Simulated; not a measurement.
# Si3N4, relaxed

Wanted: the geometry at rest of Si3N4 (a known structure type filled with other elements, at an estimated volume), relaxing cell and atoms, and its electronic structure there.

Method: DFT, r2SCAN, no spin polarisation, plane waves, PAW.

**1. The structure**

The structure is cubic, space group Fd-3m (No. 227). Conventional cell: a = 7.992 Å, b = 7.992 Å, c = 7.992 Å, α = 90.00°, β = 90.00°, γ = 90.00°. Si (site symmetry -3m) has 6 N at 1.93 Å as nearest neighbours. Around Si (site symmetry -43m) lie 4 N at 1.84 Å. N (site symmetry 3m) has 4 Si at 1.84 to 1.93 Å as nearest neighbours.

Structure file:

```
CELL_PARAMETERS angstrom
0.00000 3.99585 3.99585
3.99585 0.00000 3.99585
3.99585 3.99585 0.00000
ATOMIC_POSITIONS crystal
Si 0.62500 0.62500 0.62500
Si 0.12500 0.62500 0.62500
Si 0.62500 0.62500 0.12500
Si 0.62500 0.12500 0.62500
Si 0.00000 0.00000 0.00000
Si 0.25000 0.25000 0.25000
N 0.38320 0.38320 0.38320
N 0.39960 0.86680 0.86680
N 0.38320 0.38320 0.85040
N 0.86680 0.39960 0.86680
N 0.85040 0.38320 0.38320
N 0.86680 0.86680 0.86680
N 0.38320 0.85040 0.38320
N 0.86680 0.86680 0.39960
```

The first density is read from a saved solution for the starting cell.

**2. The walk to rest**

File input.yaml:

```yaml
crystal:
  lattice:
    - [0.0, 3.995848, 3.995848]
    - [3.995848, 0.0, 3.995848]
    - [3.995848, 3.995848, 0.0]
  atoms:
    - { symbol: Si, position: [0.625, 0.625, 0.625] }
    - { symbol: Si, position: [0.125, 0.625, 0.625] }
    - { symbol: Si, position: [0.625, 0.625, 0.125] }
    - { symbol: Si, position: [0.625, 0.125, 0.625] }
    - { symbol: Si, position: [0.0, 0.0, 0.0] }
    - { symbol: Si, position: [0.25, 0.25, 0.25] }
    - { symbol: "N", position: [0.3832, 0.3832, 0.3832] }
    - { symbol: "N", position: [0.3996, 0.8668, 0.8668] }
    - { symbol: "N", position: [0.3832, 0.3832, 0.8504] }
    - { symbol: "N", position: [0.8668, 0.3996, 0.8668] }
    - { symbol: "N", position: [0.8504, 0.3832, 0.3832] }
    - { symbol: "N", position: [0.8668, 0.8668, 0.8668] }
    - { symbol: "N", position: [0.3832, 0.8504, 0.3832] }
    - { symbol: "N", position: [0.8668, 0.8668, 0.3996] }
  symmetry: { tolerance: 0.0003 }
kpoints:
  mp_grid: { grid: [6, 6, 6], shift: [0, 0, 0] }
magnetization:
  spin_polarized: false
scf:
  occupations: { method: methfessel_paxton, width: 0.2814 }
  lower_state_search: "off"
hamiltonian:
  pseudopotentials: { kind: paw }
  xc: r2scan
basis:
  ecutwfc: 500
  fft_grid_basis: typed
relax:
  max_steps: 80
  cell: { p_target: 0.0 }
  f_tol: 0.03
output:
  forces: true
  stress: true
  eigenvalues: true
  bader: true
  populations: true
  elf: true
  write_potential: true
  volumetric_format: npy
  dos:
    e_range: [-12, 8]
    de: 0.05
    projected: { site_lists: { "N": ["N"], Si: [Si] } }
checkpoint:
  read: saved_state
```

On the command line:

```bash
dft run input.yaml --threads 2 --pin off --max-ram 3584MiB --backend cpu --events-out ev --progress --plain --runs-dir out
```

Before running it: what results should come out? Wanted: moves; energy gained; largest move; cell; volume; pressure at the end; gap; least direct gap; Bader charges.

As calculated:

```
                                      quantity                                                                      value
                                         moves                                                                          5
                                 energy gained                                                              77.0 meV/atom
                                  largest move                                                                 0.01 Å (N)
          space group (0.01 Å), before / after                                                              Fd-3m / Fd-3m
                                          cell  a = 5.466 Å, b = 5.466 Å, c = 5.466 Å, α = 60.00°, β = 60.00°, γ = 60.00°
                                        volume                                                      8.25 Å³/atom (-9.5 %)
                           pressure at the end                                                                   0.03 GPa
formation energy (elements from separate runs)                                                              -1.12 eV/atom
                                    gap (mesh)                                                          4.03 eV, indirect
                              least direct gap                                                                    4.05 eV
                                 Bader charges                                               Si +3.15 to +3.21, N -2.39 e
```

What this shows: The volume shrank by 9.5 %, and the largest move of an atom is 0.01 Å apart from the change of the cell; the energy fell by 77.0 meV per atom. With 48 symmetry operations imposed, the end may be a saddle point towards distortions that break them. There is a gap of 4.03 eV, with the least direct gap at 4.05 eV; within 0.7 eV of the edges the states project mainly on N p (93 %) below and Si p (42 %), Si s (28 %) and N s (13 %) above. A semilocal functional usually gives too small a gap. Si loses most charge (+3.19 e on average) and N gains most (-2.39 e). Set against separate runs on the elements (Si diamond, N2 molecule), it forms at -1.12 eV per atom, a bound cell by that test.

Against the measured lattice constant a of Si3N4, 7.7373 Å (ceramic; “Transparent polycrystalline cubic silicon nitride”, 2017, pmc:5355983), the calculated 7.730 Å is off by -0.1 %. 2 values of this kind are on record (7.7373 to 7.7381 Å); this one was drawn at random, those with a stated uncertainty first. The calculation has no thermal expansion or zero-point motion, which count for tenths of a per cent.

**Sources of the measured values.**

From “Transparent polycrystalline cubic silicon nitride”, 2017, pmc:5355983, for a ceramic of Si3N4: lattice constant a 7.7373 ± 0.0006 Å.

Cost: the run behind this (14 atoms in its input) took 2.1 min on 2 threads (processor not recorded). The program was a development build.
